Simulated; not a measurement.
**GaH₄+ (singlet): inputs that go wrong at distance H3–H5 = 0.687 Å**

2 inputs are run for GaH₄+ (singlet) as typed; the log has to tell whether the result can be used and what must change.

The runs use an electronic-structure code, Gaussian basis; the settings change from run to run.

45 further runs of the same task are left out: 24 for a known fault of the program, 16 that didn't finish, 5 set aside as unsound or not needed.

## 1. What is computed

The geometry derives from a PBE0/def2-TZVP stationary point (not a proven minimum). One bond is set to the value named and the two fragments are kept rigid. No spin-orbit coupling is included. 

5 atoms, charge 1, spin multiplicity 1.

Atoms are counted from 1 here; the program's logs count them from 0.

Bond lengths: Ga1–H2 1.527 Å, Ga1–H4 1.527 Å, H3–H5 0.687 Å. Angles: H2–Ga1–H4 169.3°.

## 2. Try 1

Input file in.yaml:

```yaml
crystal:
  periodic: [false, false, false]
  atoms:
    - {symbol: Ga, position_ang: [0.000000, -0.001067, -0.055194]}
    - {symbol: H, position_ang: [0.000000, 1.519606, -0.197915]}
    - {symbol: H, position_ang: [0.000000, 0.381455, 2.106890]}
    - {symbol: H, position_ang: [0.000000, -1.521740, -0.197915]}
    - {symbol: H, position_ang: [0.000000, -0.305545, 2.106890]}
basis:
  gaussian: {orbitals: cc-pVDZ}
total_charge: 1
correlation: {method: fic_mrcisd_q, electrons: outside_noble_gas, active_space: {window: {electrons: 2, orbitals: 2}, states: [{multiplicity: 1, weights: [1, 1, 1, 1]}, {multiplicity: 3, weights: [1]}], root: 1}}
scf: {lower_state_search: off}
```

Command:

```sh
$ dft run in.yaml --threads 1 --pin off --events-out ev --progress --plain --max-ram 2393MiB
```

Standard output:

```text
Functional definition: HF
  name "HF"
  cite "Fock, Z. Phys. 61, 126 (1930) doi:10.1007/BF01340294"
  parent pbe
  exchange = exact_x
  correlation = 0
these checks for a lower state are left out or cut short: stability, starts, cluster_reference, orbital_swaps, neighbouring_geometries, increment
909 factors; integrals over basis functions are off by at most 2.5e-7 eV
mean field evaluation 1: about -52387.3861 eV, gradient 8.4e0 eV
mean field evaluation 2: about -52387.3892 eV, gradient 8.4e0 eV
mean field evaluation 4: about -52387.8095 eV, gradient 2.2e-1 eV
mean field evaluation 8: about -52387.8092 eV, gradient 8.7e-6 eV
mean field -52387.80918554 eV, -1925.2164778362 hartree, gradient 8.7e-6 eV, S^2 0.000000; 0 other end points of the search recorded, 0 dependent functions left out
reference -52387.80918554 eV, -1925.2164778362 hartree; 17, 17 occupied and 30, 30 virtual orbitals, 909 factors
Error: 4 states are sought, and the space of determinants holds 3 states of this symmetry and spin
```

Run time: 0.78 s. Hardware: 1 thread of Arm Neoverse V1, shared host.

**Diagnosis.** The run stopped with an error. It says: «4 states are sought, and the space of determinants holds 3 states of this symmetry and spin». Cure: ask for fewer states or enlarge the space.

## 3. Try 2

Input file in.yaml:

```yaml
crystal:
  periodic: [false, false, false]
  atoms:
    - {symbol: Ga, position_ang: [0.000000, -0.001067, -0.055194]}
    - {symbol: H, position_ang: [0.000000, 1.519606, -0.197915]}
    - {symbol: H, position_ang: [0.000000, 0.381455, 2.106890]}
    - {symbol: H, position_ang: [0.000000, -1.521740, -0.197915]}
    - {symbol: H, position_ang: [0.000000, -0.305545, 2.106890]}
basis:
  gaussian: {orbitals: STO-3G}
total_charge: 1
magnetization: {spin_polarized: true, initial_magnetization: 0}
correlation: {method: mp2, electrons: valence}
scf: {lower_state_search: off}
charge: 1
```

Launched as before.

Standard output:

```text
Error: YAML parse error: error: line 15 column 1: unknown field `charge`, expected one of crystal, accuracy, basis, kpoints, hamiltonian, magnetization, projection, total_charge, correlation, batch, efield, external_charges, scf, relax, neb, saddle, md, ramp, phonons, dielectric, real_time, elastic, magnetic_configurations, gw, evaluate, workflow, output, checkpoint, execution
  --> <input>:15:1
   |
13 | correlation: {method: mp2, electrons: valence}
14 | scf: {lower_state_search: off}
15 | charge: 1
   | ^ unknown field `charge`, expected one of crystal, accuracy, basis, kpoints, hamiltonian, magnetization, projection, total_charge, correlation, batch, efield, external_charges, scf, relax, neb, saddle, md, ramp, phonons, dielectric, real_time, elastic, magnetic_configurations, gw, evaluate, workflow, output, checkpoint, execution
```

Run time: 0.03 s. Hardware: 1 thread of Arm Neoverse V1, shared host.

Diagnosis: The run was refused. The input holds a key that the program doesn't read here. Fix: remove it or spell it as the reference does.

## 4. How the runs ended

```
try                  level                ended                                                                                        cause    time
  1  MRCISD+Q(2,2)/cc-pVDZ  stopped by an error  4 states are sought, and the space of determinants holds 3 states of this symmetry and spin  0.78 s
  2      MP2 on UHF/STO-3G              refused                                     the input holds a key that the program doesn't read here  0.03 s
```

1 stopped by an error, 1 refused.
